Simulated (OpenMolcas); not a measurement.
# Ir⁵⁺ among point charges: CASSCF and CASPT2 levels and susceptibility

Aim: the splitting of the states of Ir⁵⁺ in the field of 6 point charges, its lowest levels with spin-orbit coupling and its magnetic susceptibility.

The numbers are computed with OpenMolcas 26.06 (state-averaged CASSCF and CASPT2, spin-orbit coupling by RASSI with atomic mean-field integrals), except any that are marked as measured or tabulated.

## 1. The atom as given

- Species: Ir⁵⁺ (iridium, Z = 77, 72 electrons)
- Basis: ANO-RCC-VTZP [8s7p5d3f1g], 84 functions
- Scalar Hamiltonian: DKH2, point nucleus
- Inactive shells: 1s 2s 2p 3s 3p 3d 4s 4p 4d 4f 5s 5p
- Active space: 4 electrons in 5 orbitals (5d)
- Some configurations of this space: 5d4
- Orbitals: optimised for each spin and parity, averaged over all roots

Outer shells as boxes (Hund's rule):

5d4
```
5d [↑ ][↑ ][↑ ][↑ ][  ]
```

The ion sits among 6 point charges of -1.7 e arranged as an octahedron (Oh), 1.8 Å from the ion.

The work runs as a chain of OpenMolcas steps in one folder; each step below is one input file. Labels, J, g values, rates, χT and fits are worked out afterwards by a script from the matrices that RASSI stores. The input lists half of the charges; inversion (Group=XYZ) makes the rest.

## 2. One- and two-electron integrals

Input file a.inp:

```
&GATEWAY
Coord
1

Ir 0.0 0.0 0.0
Basis=ANO-RCC-VTZP
Group=XYZ
NoMove
AngMom=0.0 0.0 0.0
AMFI
XField
3 Angstrom 0
1.800000 0.000000 0.000000 -1.700000
0.000000 1.800000 0.000000 -1.700000
0.000000 0.000000 1.800000 -1.700000
&SEWARD
```

The log of the run:

```text
Basis set label: IR.ANO-RCC...8S7P5D3F1G.

      Electronic valence basis set:
      ------------------
      Associated Effective Charge  77.000000 au
      Associated Actual Charge     77.000000 au
      Nuclear Model: Point charge

      Shell  nPrim  nBasis  Cartesian Spherical Contaminant
         s      24       8        X
         p      21       7        X
         d      15       5                 X
         f      11       3                 X
         g       4       1                 X
                  Relativistic Douglas-Kroll-Hess integrals:
                    - DKH order of Hamiltonian: 2
                    - DKH order of Properties : 0
                  Atomic mean-field integrals
```

## 3. CASSCF: quintets of even parity, 5 roots

Input file a.inp:

```
&RASSCF
FileOrb=start.orb
Symmetry=1
Spin=5
nActEl=4 0 0
Inactive=15 19
Ras2=5 0
CIRoot=5 5 1
SDav=5
CIMx=300
Iter=120 100
PrWF=0.3
OrbListing=Nothing
MaxOrb=0
>>> COPY $Project.JobIph JOB001
```

start.orb holds the contracted functions of the basis, ordered by shell, or the orbitals of the step before.

The log of the run, shortened:

```text
[...]
      Number of active orbitals                  5
[...]
      Spin quantum number                      2.0
[...]
      Active orbitals                            5   0
[...]
      Number of CSFs                             5
      Number of root(s) required                 5
[...]
      Convergence after  8 iterations
[...]
      Natural orbitals and occupation numbers for root  1
      sym 1:   1.000000   1.000000  -0.000000   1.000000   1.000000
      Natural orbitals and occupation numbers for root  2
      sym 1:   1.000000   1.000000   1.000000   1.000000   0.000000
      Natural orbitals and occupation numbers for root  3
      sym 1:   1.000000   0.000000   1.000000   1.000000   1.000000
::    RASSCF root number  1 Total energy: -17820.20493173
::    RASSCF root number  2 Total energy: -17820.20493173
::    RASSCF root number  3 Total energy: -17820.15213434
::    RASSCF root number  4 Total energy: -17820.15213434
::    RASSCF root number  5 Total energy: -17820.15213434
```

## 4. CASSCF: triplets of even parity, 45 roots

Input file a.inp:

```
&RASSCF
FileOrb=start.orb
Symmetry=1
Spin=3
nActEl=4 0 0
Inactive=15 19
Ras2=5 0
CIRoot=45 45 1
SDav=45
CIMx=300
Iter=120 100
PrWF=0.3
OrbListing=Nothing
MaxOrb=0
>>> COPY $Project.JobIph JOB002
```

The log of the run, shortened:

```text
[...]
      Number of active orbitals                  5
[...]
      Spin quantum number                      1.0
[...]
      Active orbitals                            5   0
[...]
      Number of CSFs                            45
      Number of root(s) required                45
[...]
      Convergence after  7 iterations
[...]
      Natural orbitals and occupation numbers for root  1
      sym 1:   0.985566   1.012183   0.064324   1.913399   0.024529
      Natural orbitals and occupation numbers for root  2
      sym 1:   1.913549   1.011809   0.063913   0.985935   0.024794
      Natural orbitals and occupation numbers for root  3
      sym 1:   1.000262   1.899380   0.024870   0.999656   0.075832
::    RASSCF root number  1 Total energy: -17820.15427258
::    RASSCF root number  2 Total energy: -17820.15427258
::    RASSCF root number  3 Total energy: -17820.15427258
[...]
::    RASSCF root number 27 Total energy: -17820.03493298
::    RASSCF root number 28 Total energy: -17820.03277390
::    RASSCF root number 29 Total energy: -17820.03277390
::    RASSCF root number 30 Total energy: -17820.03065209
```

## 5. Reference wave functions, singlets of even parity, 50 roots

Input file a.inp:

```
&RASSCF
FileOrb=start.orb
Symmetry=1
Spin=1
nActEl=4 0 0
Inactive=15 19
Ras2=5 0
CIRoot=50 50 1
SDav=50
CIMx=300
Iter=120 100
PrWF=0.3
OrbListing=Nothing
MaxOrb=0
>>> COPY $Project.JobIph JOB003
```

The log of the run, shortened:

```text
[...]
      Number of active orbitals                  5
[...]
      Spin quantum number                      0.0
[...]
      Active orbitals                            5   0
[...]
      Number of CSFs                            50
      Number of root(s) required                50
[...]
      Convergence after  7 iterations
[...]
      Natural orbitals and occupation numbers for root  1
      sym 1:   0.096138   1.039046   0.957109   1.851984   0.055722
      Natural orbitals and occupation numbers for root  2
      sym 1:   1.851620   1.034595   0.056097   0.961295   0.096392
      Natural orbitals and occupation numbers for root  3
      sym 1:   0.061597   1.843944   1.008352   0.986645   0.099462
::    RASSCF root number  1 Total energy: -17820.10712465
::    RASSCF root number  2 Total energy: -17820.10712465
::    RASSCF root number  3 Total energy: -17820.10712465
[...]
::    RASSCF root number 27 Total energy: -17819.98870302
::    RASSCF root number 28 Total energy: -17819.97769391
::    RASSCF root number 29 Total energy: -17819.96771737
::    RASSCF root number 30 Total energy: -17819.96771737
```

## 6. State interaction with spin-orbit coupling

Input file a.inp:

```
&RASSI
NrOfJobIphs=3 5 45 50
1 2 3 4 5
1 2 3 4 5 6 7 8 9 10 11 12 13 14 15 16 17 18 19 20 21 22 23 24 25 26 27
28 29 30 31 32 33 34 35 36 37 38 39 40 41 42 43 44 45
1 2 3 4 5 6 7 8 9 10 11 12 13 14 15 16 17 18 19 20 21 22 23 24 25 26 27
28 29 30 31 32 33 34 35 36 37 38 39 40 41 42 43 44 45 46 47 48 49 50
IphNames
JOB001
JOB002
JOB003
EJob
SpinOrbit
DIPRint=1.0
SOCoupling=1000.0
Subsets=2
Property=9
'ANGMOM' 1 'ANGMOM' 2 'ANGMOM' 3 'MLTPL  1' 1 'MLTPL  1' 2 'MLTPL  1' 3
'AMFI' 1 'AMFI' 2 'AMFI' 3
SOProperty=3
'ANGMOM' 1 'ANGMOM' 2 'ANGMOM' 3
```

The log of the run, shortened:

```text
SPIN-FREE ENERGIES:
  (Shifted by EMIN (a.u.) =     -17820.2049317336)
 SF State       Relative EMIN(au)   Rel lowest level(eV)    D:o, cm**(-1)      L_eff
     1             0.0000000000        0.0000000000              0.0000         2.0
     2             0.0000000000        0.0000000000              0.0000         2.0
     6             0.0506591555        1.3785058475          11118.3995         4.0
     7             0.0506591555        1.3785058475          11118.3995         4.0
     8             0.0506591555        1.3785058475          11118.3995         4.0
     3             0.0527973977        1.4366903822          11587.6894         2.0
     4             0.0527973977        1.4366903822          11587.6894         2.0
     5             0.0527973977        1.4366903822          11587.6894         2.0
     9             0.0919185079        2.5012300224          20173.7806         4.9
    10             0.0919185079        2.5012300224          20173.7806         4.9
[...]
Eigenvalues of complex Hamiltonian:
   -----------------------------------
  (Shifted by EMIN (a.u.) =     -17820.2049317336)
 SO State       Relative EMIN(au)   Rel lowest level(eV)    D:o, cm**(-1)     J-value
     1            -0.0600222001        0.0000000000              0.0000         1.2
     2            -0.0358197277        0.6585828256           5311.8287         1.4
     3            -0.0358197277        0.6585828256           5311.8287         1.6
     4            -0.0358197277        0.6585828255           5311.8287         1.6
     5            -0.0210017569        1.0618003511           8563.9974         1.7
     6            -0.0210017569        1.0618003511           8563.9974         2.2
     7            -0.0161430072        1.1940136667           9630.3697         2.1
     8            -0.0161430072        1.1940136667           9630.3697         2.2
     9            -0.0161430072        1.1940136667           9630.3697         2.2
    10            -0.0099595759        1.3622734023          10987.4760         2.4
    11             0.0172959377        2.1039337102          16969.3698         2.7
[...]
```

These steps: 45 s of run time, 1 thread, shared host.

States without spin-orbit coupling:

| state | degeneracy | E (cm-1) | free-ion L (%) |
| --- | --- | --- | --- |
| 5E | 2 | 0 | D (100) |
| 3T1 | 3 | 11118 | H (47) |
| 5T2 | 3 | 11588 | D (100) |
| 3E | 2 | 20174 | H (90) |
| 3T1 | 3 | 21077 | H (43) |
| 1T2 | 3 | 21466 | G (50) |
| 3T2 | 3 | 21895 | F (52) |
| 1E | 2 | 22189 | I (71) |
| 3A2 | 1 | 23966 | F (100) |
| 3A1 | 1 | 23989 | G (100) |
| 3E | 2 | 27755 | G (62) |
| 1A1 | 1 | 28177 | G (41) |
| 1A2 | 1 | 30197 | I (96) |
| 3T1 | 3 | 30385 | H (59) |
| 1T2 | 3 | 30483 | I (60) |
| 3T2 | 3 | 32256 | H (44) |
| 1T1 | 3 | 32529 | I (47) |
| 3T1 | 3 | 32857 | F (38) |
| 1E | 2 | 35978 | D (57) |
| 3T2 | 3 | 37310 | F (31) |
| 3E | 2 | 37784 | D (64) |
| 3T2 | 3 | 38250 | D (52) |
| 3T1 | 3 | 41085 | P (41) |
| 1T2 | 3 | 41163 | I (88) |

With spin-orbit coupling:

| E (cm-1) | Degeneracy | Label | 2S+1 |
| --- | --- | --- | --- |
| 0.0 | 1 | A1 | 5 |
| 5312 | 3 | T1 | 5 |
| 8564 | 2 | E | 5 |
| 9630 | 3 | T2 | 5 |
| 10987 | 1 | A2 | 5 |
| 16969 | 3 | T2 | 3 |
| 17884 | 1 | A1 | 3 |
| 18180 | 3 | T1 | 5 |
| 18626 | 2 | E | 3 |
| 20071 | 1 | A1 | 5 |
| 20452 | 3 | T2 | 5 |
| 20850 | 3 | T1 | 5 |
| 23021 | 3 | T1 | 3 |
| 23259 | 2 | E | 3 |
| 23788 | 3 | T2 | 3 |
| 28418 | 3 | T1 | 3 |
| 28881 | 3 | T2 | 3 |
| 31079 | 2 | E | 3 |
| 31276 | 3 | T2 | 3 |
| 31629 | 3 | T1 | 3 |
| 32198 | 1 | A1 | 3 |
| 33498 | 3 | T1 | 3 |
| 34013 | 2 | E | 3 |
| 34442 | 3 | T2 | 3 |

The table of states holds 24 of 43 computed; the rest, higher up, is left out.

Powder χT (cm³ K/mol): 0.00 at 2 K, 0.00 at 5 K, 0.00 at 10 K, 0.01 at 20 K, 0.01 at 50 K, 0.03 at 100 K, 0.04 at 150 K, 0.05 at 200 K, 0.06 at 250 K, 0.08 at 300 K.

A ligand-field fit to the states below 45000 cm-1 gives 10Dq = 11676 cm-1, B = 930 cm-1 and C = 3894 cm-1 (C/B = 4.19), with a deviation of 157 cm-1.

Orbitals of the lowest block (energies include the constant potential of the surroundings):

| shell | space | energy (hartree) | mean occupation | ⟨r²⟩ (bohr²) |
| --- | --- | --- | --- | --- |
| 1s | inactive | -2805.6368 | 2.000 | 0.000388 |
| 2s | inactive | -496.0910 | 2.000 | 0.00633 |
| 2p | inactive | -432.9588 | 6.000 | 0.00529 |
| 3s | inactive | -117.9911 | 2.000 | 0.0413 |
| 3p | inactive | -99.0860 | 6.000 | 0.0421 |
| 3d | inactive | -77.2667 | 10.000 | 0.0352 |
| 4s | inactive | -25.9616 | 2.000 | 0.203 |
| 4p | inactive | -19.6146 | 6.000 | 0.229 |
| 4d | inactive | -11.4639 | 10.000 | 0.264 |
| 4f | inactive | -2.4020 | 14.000 | 0.339 |
| 5s | inactive | -3.5466 | 2.000 | 1.08 |
| 5p | inactive | -1.7336 | 6.000 | 1.38 |
| 5d | RAS2 |  | 4.000 | 2.35 |

[end of part 1 of 2]

Timing: of two timed runs behind this, the shorter took 30 s of wall time and the longer 45 s, on one thread (processor not recorded).
